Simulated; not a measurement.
## Molecular dynamics of RbCu₂Se₂O₁₀

Input file:

```yaml
accuracy: low
crystal:
  lattice:
    - [4.953359, -3.154159, 0.0]
    - [4.953359, 3.154159, 0.0]
    - [-4.481382, 0.0, 7.796222]
  atoms:
    - { symbol: Rb, position: [0.5, 0.5, 0.5] }
    - { symbol: Cu, position: [0.5, 0.0, 0.0] }
    - { symbol: Cu, position: [0.0, 0.5, 0.0] }
    - { symbol: Se, position: [0.9372505, 0.9372505, 0.734691] }
    - { symbol: Se, position: [0.0627495, 0.0627495, 0.265309] }
    - { symbol: O, position: [0.8281235, 0.8281235, 0.82873] }
    - { symbol: O, position: [0.1718765, 0.1718765, 0.17127] }
    - { symbol: O, position: [0.8344735, 0.8344735, 0.522423] }
    - { symbol: O, position: [0.1655265, 0.1655265, 0.477577] }
    - { symbol: O, position: [0.826683, 0.279649, 0.793751] }
    - { symbol: O, position: [0.279649, 0.826683, 0.793751] }
    - { symbol: O, position: [0.173317, 0.720351, 0.206249] }
    - { symbol: O, position: [0.720351, 0.173317, 0.206249] }
    - { symbol: O, position: [0.314872, 0.314872, 0.955925] }
    - { symbol: O, position: [0.685128, 0.685128, 0.044075] }
basis:
  ecutwfc: 420.0
kpoints:
  mp_grid: { grid: [2, 2, 1] }
hamiltonian:
  xc: pbesol
scf:
  occupations: { method: fermi_dirac, width: 0.05 }
  lower_state_search: "off"
md:
  timestep: 1
  n_steps: 170
  ensemble: npt_langevin
  temperature: 900.0
  initial_velocities: maxwell_boltzmann
  seed: 294711
  friction: 0.005
  pressure: 5.0
  fix_cell: [shape]
```

Command:

```bash
$ dft run input.yaml --threads 1 --pin off --max-ram 3072MiB --backend cpu --events-out ev --progress --plain --runs-dir out
```

It starts from an unrelaxed structure (largest force component 1.45 eV/Å).

Output, in part (step lines):

```
md step     0: t =     0.00 fs  T =   840.0 K  F+E_penalty+E_count = -32835.26566831 eV  E_kin = 1.628676 eV  conserved = -32826.46069374 eV  P_inst = -5.6325 GPa  V = 243.6114 Å³  selection 1  (11 SCF iters)
md step     1: t =     1.00 fs  T =   887.5 K  F+E_penalty+E_count = -32835.29726481 eV  E_kin = 1.720800 eV  conserved = -32826.46102256 eV  P_inst = -5.1347 GPa  V = 243.5581 Å³  selection 1  (10 SCF iters)
md step     2: t =     2.00 fs  T =   839.4 K  F+E_penalty+E_count = -32835.31155002 eV  E_kin = 1.627551 eV  conserved = -32826.46118870 eV  P_inst = -4.6204 GPa  V = 243.3947 Å³  selection 1  (11 SCF iters)
md step     3: t =     3.00 fs  T =   857.1 K  F+E_penalty+E_count = -32835.30461243 eV  E_kin = 1.661894 eV  conserved = -32826.46144206 eV  P_inst = -3.9659 GPa  V = 243.1496 Å³  selection 1  (11 SCF iters)
md step     4: t =     4.00 fs  T =   830.5 K  F+E_penalty+E_count = -32835.27621355 eV  E_kin = 1.610334 eV  conserved = -32826.46134387 eV  P_inst = -3.2642 GPa  V = 242.8606 Å³  selection 1  (11 SCF iters)
md step     5: t =     5.00 fs  T =   828.2 K  F+E_penalty+E_count = -32835.22726500 eV  E_kin = 1.605830 eV  conserved = -32826.46146279 eV  P_inst = -2.4563 GPa  V = 242.5184 Å³  selection 1  (6 SCF iters)
md step     6: t =     6.00 fs  T =   758.5 K  F+E_penalty+E_count = -32835.15792644 eV  E_kin = 1.470627 eV  conserved = -32826.46135417 eV  P_inst = -1.6238 GPa  V = 242.0834 Å³  selection 1  (7 SCF iters)
md step     7: t =     7.00 fs  T =   707.9 K  F+E_penalty+E_count = -32835.07277484 eV  E_kin = 1.372608 eV  conserved = -32826.46095042 eV  P_inst = -0.7307 GPa  V = 241.5690 Å³  selection 1  (6 SCF iters)
[... lines left out ...]
```

The steps, from the saved trajectory:

| time (fs) | T (K) | potential energy less start (eV) | conserved less start (meV/atom) | P (GPa) | volume (Å³) |
| --- | --- | --- | --- | --- | --- |
| 0.0 | 840 | 0.000 | 0.00 | -5.6 | 243.6 |
| 5.0 | 828 | 0.038 | -0.05 | -2.5 | 242.5 |
| 10.0 | 555 | 0.506 | 0.06 | 1.9 | 239.8 |
| 15.0 | 477 | 0.804 | 0.10 | 4.7 | 236.2 |
| 20.0 | 531 | 0.700 | -0.03 | 4.7 | 232.8 |
| 25.0 | 508 | 0.723 | -0.01 | 3.7 | 229.5 |
| 30.0 | 490 | 0.920 | 0.05 | 3.3 | 226.4 |
| 35.0 | 602 | 0.919 | 0.02 | 4.1 | 223.1 |
| 40.0 | 701 | 0.840 | -0.08 | 6.4 | 219.2 |
| 45.0 | 807 | 1.080 | -0.04 | 9.8 | 215.6 |
| 50.0 | 883 | 1.241 | 0.01 | 11.1 | 213.1 |
| 55.0 | 1070 | 1.103 | -0.07 | 9.1 | 211.4 |
| 60.0 | 1102 | 1.068 | -0.08 | 4.8 | 210.2 |
| 65.0 | 888 | 1.290 | -0.01 | 0.6 | 208.5 |
| 70.0 | 782 | 1.627 | 0.03 | -1.3 | 205.8 |
| 75.0 | 685 | 1.827 | 0.01 | -0.1 | 201.8 |
| 80.0 | 637 | 1.942 | -0.01 | 4.1 | 196.7 |
| 85.0 | 847 | 2.082 | 0.04 | 10.4 | 191.5 |
| 90.0 | 1094 | 2.024 | -0.04 | 15.0 | 187.0 |
| 95.0 | 1250 | 2.006 | -0.11 | 16.6 | 183.8 |
| 100.0 | 973 | 2.361 | -0.02 | 15.3 | 182.1 |
| 105.0 | 686 | 2.684 | 0.07 | 12.5 | 182.0 |
| 110.0 | 791 | 2.562 | 0.02 | 9.7 | 183.1 |
| 115.0 | 873 | 2.350 | -0.03 | 8.3 | 184.5 |
| 120.0 | 814 | 2.265 | 0.07 | 8.0 | 185.9 |
| 125.0 | 734 | 2.040 | 0.04 | 7.1 | 187.5 |
| 130.0 | 822 | 1.792 | -0.04 | 5.5 | 189.5 |
| 135.0 | 710 | 1.886 | 0.04 | 5.1 | 191.5 |
| 140.0 | 606 | 1.979 | 0.03 | 4.6 | 193.5 |
| 145.0 | 574 | 1.898 | 0.05 | 4.2 | 195.0 |
| 150.0 | 700 | 1.777 | -0.01 | 4.5 | 196.1 |
| 155.0 | 701 | 1.823 | 0.05 | 5.1 | 196.9 |
| 160.0 | 609 | 1.764 | 0.08 | 5.1 | 197.8 |
| 165.0 | 741 | 1.505 | 0.00 | 4.5 | 198.4 |
| 170.0 | 931 | 1.382 | -0.07 | 4.7 | 198.6 |

The run went to its last step. The conserved energy stayed within 0.12 meV per atom of its start (net change -0.068 meV per atom), so the integration is sound. The mean temperature of the second half is 11 % below the set value. A run of 0.17 ps of so small a system gives no equilibrium averages. Limits of this set-up: coarse k mesh, odd electron count without spin, low accuracy level. The cell's volume went from 244 to 199 Å³.

Mean squared displacements from the first frame to the last, about the centre of mass, the cell's change included: Rb 0.06 Å², Cu 0.07 Å², Se 0.23 Å², O 0.20 Å².

Last frame:

```xyz
15
Lattice="4.6273 -2.9465 0.0000 4.6273 2.9465 0.0000 -4.1864 0.0000 7.2830" Properties=species:S:1:pos:R:3
Rb 2.662 -0.203 3.733
Cu 2.548 -1.401 -0.026
Cu 2.305 1.625 0.170
Se 5.512 0.004 5.333
Se -0.255 0.089 2.193
O 4.071 -0.149 6.110
O 1.226 -0.112 1.561
O 5.639 0.139 3.655
O -0.507 0.529 3.720
O 1.459 -1.544 6.089
O 1.962 1.636 5.594
O 3.437 1.548 1.633
O 3.664 -1.611 1.325
O -0.955 0.176 6.941
O 6.186 0.167 0.528
```

Time of the run: 13 min on 1 thread of Arm Neoverse V1 (shared host), peak memory 0.62 GiB.
